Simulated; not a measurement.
# Si₂Ge₂H₁₀: one molecule under many settings, part 2 of 2

Gaussian basis; the settings change from run to run. The steps go on from the part before.

**7. revPBE0/6-31G**

This run has coordinates scaled by 1.05, D4 dispersion, high accuracy, the search for lower states set to light.

in.yaml

```yaml
crystal:
  periodic: [false, false, false]
  atoms:
    - {symbol: Si, position_ang: [-1.429497, 1.978155, -0.544574]}
    - {symbol: Si, position_ang: [-0.271613, 1.023722, 1.396811]}
    - {symbol: Ge, position_ang: [1.503448, -0.553476, 0.616769]}
    - {symbol: Ge, position_ang: [0.501080, -2.304590, -0.934482]}
    - {symbol: H, position_ang: [-2.112304, 0.831361, -1.356655]}
    - {symbol: H, position_ang: [-2.522471, 3.006010, -0.110301]}
    - {symbol: H, position_ang: [-0.401173, 2.699232, -1.473483]}
    - {symbol: H, position_ang: [-1.293979, 0.233368, 2.278044]}
    - {symbol: H, position_ang: [0.353027, 2.160893, 2.270280]}
    - {symbol: H, position_ang: [2.212080, -1.285140, 1.873279]}
    - {symbol: H, position_ang: [2.643741, 0.266467, -0.185714]}
    - {symbol: H, position_ang: [-0.711587, -3.071260, -0.193820]}
    - {symbol: H, position_ang: [-0.080043, -1.591912, -2.261533]}
    - {symbol: H, position_ang: [1.609302, -3.392820, -1.374620]}
basis:
  gaussian: {orbitals: 6-31G}
hamiltonian: {xc: {name: revPBE0}, dispersion: d4}
accuracy: high
scf: {lower_state_search: light}
output: {forces: true}
```

The run is started by

```sh
$ dft run in.yaml --threads 4 --pin off --events-out ev --progress --plain --max-ram 11315MiB
```

The program printed, cut to the lines that bear on the results:

```text
Functional definition: revPBE0
  name "revPBE0"
  cite "Zhang & Yang, Phys. Rev. Lett. 80, 890 (1998) doi:10.1103/PhysRevLett.80.890"
  cite "Adamo & Barone, J. Chem. Phys. 110, 6158 (1999) doi:10.1063/1.478522"
  cite "Perdew, Burke & Ernzerhof, Phys. Rev. Lett. 77, 3865 (1996) doi:10.1103/PhysRevLett.77.3865"
[...]
2252 factors; integrals over basis functions are off by at most 9.8e-9 eV
[...]
mean field -128921.93018063 eV, -4737.7935477152 hartree, gradient 4.3e-8 eV, S^2 0.000000; 0 other end points of the search recorded, 0 dependent functions left out
[...]
reference -128921.93018605 eV, -4737.7935479145 hartree; 51, 51 occupied and 53, 53 virtual orbitals, 2252 factors
Total energy: -128922.68018456 eV, -4737.8211098513 hartree
Atom 0 at    -1.429497     1.978155    -0.544574 Å, force    -0.021844    -0.002392    -0.069471 eV/Å
[...]
Atom 4 at    -2.112304     0.831361    -1.356655 Å, force     0.378092     0.639224     0.449982 eV/Å
Atom 5 at    -2.522471     3.006010    -0.110301 Å, force     0.603755    -0.567293    -0.235169 eV/Å
Atom 6 at    -0.401173     2.699232    -1.473483 Å, force    -0.566219    -0.400682     0.514044 eV/Å
Atom 7 at    -1.293979     0.233368     2.278044 Å, force     0.547933     0.436382    -0.478517 eV/Å
Atom 8 at     0.353027     2.160893     2.270280 Å, force    -0.340141    -0.609555    -0.474959 eV/Å
Atom 9 at     2.212080    -1.285140     1.873279 Å, force    -0.436381     0.445920    -0.738218 eV/Å
Atom 10 at     2.643741     0.266467    -0.185714 Å, force    -0.696535    -0.470803     0.480061 eV/Å
Atom 11 at    -0.711587    -3.071260    -0.193820 Å, force     0.734807     0.470438    -0.444653 eV/Å
Atom 12 at    -0.080043    -1.591912    -2.261533 Å, force     0.355540    -0.428501     0.812072 eV/Å
Atom 13 at     1.609302    -3.392820    -1.374620 Å, force    -0.668880     0.660069     0.268828 eV/Å
Dipole moment:     0.006883     0.012120     0.016096 e Å
```

Wall time 8 s (4 threads of Arm Neoverse V2, shared host).

Largest force 0.985 eV/Å, dipole 0.10 D.

**8. CCSD/6-31G**

Options: atoms shaken by 0.08 Å, a point charge of 2.00 e beside it, the search for lower states set to full.

in.yaml

```yaml
crystal:
  periodic: [false, false, false]
  atoms:
    - {symbol: Si, position_ang: [-1.316675, 1.922661, -0.737296]}
    - {symbol: Si, position_ang: [-0.263095, 1.023248, 1.271425]}
    - {symbol: Ge, position_ang: [1.314185, -0.638238, 0.522995]}
    - {symbol: Ge, position_ang: [0.605186, -2.173478, -1.029151]}
    - {symbol: H, position_ang: [-2.025412, 0.855432, -1.359433]}
    - {symbol: H, position_ang: [-2.356707, 2.896320, -0.092914]}
    - {symbol: H, position_ang: [-0.351008, 2.550390, -1.289774]}
    - {symbol: H, position_ang: [-1.211469, 0.250959, 2.193982]}
    - {symbol: H, position_ang: [0.289296, 2.012578, 2.165251]}
    - {symbol: H, position_ang: [2.040788, -1.097456, 1.949198]}
    - {symbol: H, position_ang: [2.553203, 0.261008, -0.205136]}
    - {symbol: H, position_ang: [-0.687029, -3.059643, -0.250656]}
    - {symbol: H, position_ang: [-0.028913, -1.428902, -2.121717]}
    - {symbol: H, position_ang: [1.494618, -3.086603, -1.283587]}
basis:
  gaussian: {orbitals: 6-31G, point_charges: [{charge: 2.00, position_ang: [5.896, 0.655, 0.388]}]}
hamiltonian: {xc: {name: HF}}
correlation: {method: ccsd}
scf: {lower_state_search: full}
```

Launched as before.

The program printed, cut to the lines that bear on the results:

```text
Functional definition: HF
  name "HF"
  cite "Fock, Z. Phys. 61, 126 (1930) doi:10.1007/BF01340294"
  parent pbe
[...]
1100 factors; integrals over basis functions are off by at most 7.3e-4 eV
[...]
mean field -128805.86586396 eV, -4733.5282627487 hartree, gradient 2.9e-6 eV, S^2 0.000000; 0 other end points of the search recorded, 0 dependent functions left out
28 core orbitals not correlated: weight in the atoms' cores, before any rotation towards them, 1.000 or more for the frozen orbitals, at most 0.000 for the correlated occupied ones
reference -128805.86586396 eV, -4733.5282627487 hartree; 23, 23 occupied and 53, 53 virtual orbitals, 1100 factors
second order -14.70952976 eV of doubles, -0.00000000 eV of singles
cycle   1  -15.07160347 eV  change   -3.6e-1 eV  update   1.1e-1
[...]
cycle   9  -15.86580282 eV  change   -2.2e-5 eV  update   7.7e-6
Total energy: -128821.73166677 eV, -4734.1113202480 hartree
```

Wall time 3.6 s (4 threads of Arm Neoverse V2, shared host).

T1 0.008.

**9. r2SCANh/pcseg-2**

This run has charge +1, multiplicity 2, atoms shaken by 0.08 Å, D4 dispersion.

in.yaml

```yaml
crystal:
  periodic: [false, false, false]
  atoms:
    - {symbol: Si, position_ang: [-1.438076, 2.023395, -0.476011]}
    - {symbol: Si, position_ang: [-0.385965, 0.896770, 1.338389]}
    - {symbol: Ge, position_ang: [1.359462, -0.528953, 0.511895]}
    - {symbol: Ge, position_ang: [0.402321, -2.226728, -0.930396]}
    - {symbol: H, position_ang: [-1.907332, 0.722048, -1.111243]}
    - {symbol: H, position_ang: [-2.344429, 2.813088, -0.087534]}
    - {symbol: H, position_ang: [-0.328708, 2.622526, -1.438116]}
    - {symbol: H, position_ang: [-1.245531, 0.191870, 2.247612]}
    - {symbol: H, position_ang: [0.218845, 2.029128, 2.157134]}
    - {symbol: H, position_ang: [2.101160, -1.296653, 1.863681]}
    - {symbol: H, position_ang: [2.440642, 0.226761, -0.224612]}
    - {symbol: H, position_ang: [-0.678846, -2.889980, -0.188981]}
    - {symbol: H, position_ang: [-0.212275, -1.364127, -2.169812]}
    - {symbol: H, position_ang: [1.529353, -3.349914, -1.301512]}
basis:
  gaussian: {orbitals: pcseg-2}
total_charge: 1
magnetization: {spin_polarized: true, initial_magnetization: 1}
hamiltonian: {xc: {name: r2SCANh}, dispersion: d4}
```

The command is unchanged.

The program printed, cut to the lines that bear on the results:

```text
Functional definition: r2SCANh
  name "r2SCANh"
  cite "Bursch, Neugebauer, Ehlert & Grimme, J. Chem. Phys. 156, 134105 (2022) doi:10.1063/5.0086040"
  cite "Furness, Kaplan, Ning, Perdew & Sun, J. Phys. Chem. Lett. 11, 8208 (2020) doi:10.1021/acs.jpclett.0c02405"
  cite "Furness, Kaplan, Ning, Perdew & Sun, J. Phys. Chem. Lett. 11, 9248 (2020) doi:10.1021/acs.jpclett.0c03077"
  parent r2scan
[...]
1780 factors; their error is unknown
[...]
mean field -128944.19570628 eV, -4738.6117906909 hartree, gradient 2.1e-6 eV, S^2 0.760752; 9 other end points of the search recorded, 0 dependent functions left out
reference -128944.19573640 eV, -4738.6117917975 hartree; 51, 50 occupied and 243, 244 virtual orbitals, 1780 factors
Total energy: -128944.28399783 eV, -4738.6150353455 hartree
```

Run time: 2.6 min. Hardware: 4 threads of Arm Neoverse V2, shared host; peak memory 2.4 GiB.

⟨S²⟩ 0.761.

**10. PBE-QIDH/STO-3G**

Options: atoms shaken by 0.08 Å.

in.yaml

```yaml
crystal:
  periodic: [false, false, false]
  atoms:
    - {symbol: Si, position_ang: [-1.372731, 1.853846, -0.329095]}
    - {symbol: Si, position_ang: [-0.386618, 0.910447, 1.142284]}
    - {symbol: Ge, position_ang: [1.614208, -0.737999, 0.506235]}
    - {symbol: Ge, position_ang: [0.523049, -2.237585, -0.995864]}
    - {symbol: H, position_ang: [-1.932645, 0.695699, -1.338408]}
    - {symbol: H, position_ang: [-2.484105, 2.940521, -0.031225]}
    - {symbol: H, position_ang: [-0.351241, 2.703363, -1.359178]}
    - {symbol: H, position_ang: [-1.379839, 0.251741, 2.134861]}
    - {symbol: H, position_ang: [0.376594, 1.933795, 2.175988]}
    - {symbol: H, position_ang: [2.084972, -1.312516, 1.662998]}
    - {symbol: H, position_ang: [2.495342, 0.279187, -0.282131]}
    - {symbol: H, position_ang: [-0.619734, -3.021678, -0.151148]}
    - {symbol: H, position_ang: [0.038588, -1.576620, -2.087134]}
    - {symbol: H, position_ang: [1.598974, -3.256135, -1.295744]}
basis:
  gaussian: {orbitals: STO-3G}
hamiltonian: {xc: {name: PBE-QIDH}}
```

The command is unchanged.

The program printed, cut to the lines that bear on the results:

```text
Functional definition: PBE-QIDH
  name "PBE-QIDH"
  cite "Brémond, Sancho-García, Pérez-Jiménez & Adamo, J. Chem. Phys. 141, 031101 (2014) doi:10.1063/1.4890314"
  cite "Perdew, Burke & Ernzerhof, Phys. Rev. Lett. 77, 3865 (1996) doi:10.1103/PhysRevLett.77.3865"
[...]
696 factors; integrals over basis functions are off by at most 2.9e-5 eV
[...]
mean field -127429.46631847 eV, -4682.9465124091 hartree, gradient 1.1e-6 eV, S^2 0.000000; 0 other end points of the search recorded, 0 dependent functions left out
28 core orbitals not correlated: weight in the atoms' cores, before any rotation towards them, 0.999 or more for the frozen orbitals, at most 0.000 for the correlated occupied ones
reference -127429.46632693 eV, -4682.9465127200 hartree; 23, 23 occupied and 13, 13 virtual orbitals, 696 factors
second order -5.40533164 eV of doubles, -0.00000000 eV of singles
Total energy: -127431.26810414 eV, -4683.0127268113 hartree
```

Run time: 1.4 s. Hardware: 4 threads of Arm Neoverse V2, shared host.

**11. All runs side by side**

```
               level  charge  multiplicity              geometry  functions  energy (eV)     time
     PBE0-DH/cc-pVDZ       0             1               relaxed        140  -128924.068     12 s
       revPBE/6-31G*       1             2               relaxed        128  -128917.328    2.2 s
r2SCAN50/aug-cc-pVTZ       0             1                shaken        448  -128949.417     31 s
     PBEsol/def2-SVP      -1             2               relaxed        150  -128796.157     20 s
     HSE06/def2-TZVP       0             1               relaxed        230  -128934.136    5.5 s
       revPBE0/6-31G       0             1                scaled        104  -128922.680      8 s
          CCSD/6-31G       0             1  shaken, point charge        104  -128821.732    3.6 s
     r2SCANh/pcseg-2       1             2                shaken        294  -128944.284  2.6 min
     PBE-QIDH/STO-3G       0             1                shaken         64  -127431.268    1.4 s
```

**12. Results**

What follows sums up all 2 parts.

| quantity | value |
| --- | --- |
| runs | 9 |
| quickest | PBE-QIDH/STO-3G, 1.4 s |
| slowest | r2SCANh/pcseg-2, 2.6 min |
| spread of total energies, same state and geometry | 10.1 eV |

Run time spans a factor of 110, from PBE-QIDH/STO-3G to r2SCANh/pcseg-2. The jobs differ in tasks and options as well as level. At the PBE0-D4/def2-TZVP geometry and in the same state, runs without warnings or point charges leave forces up to 0.11 eV/Å (PBE0-DH/cc-pVDZ), against 1.0 eV/Å where the atoms were moved.
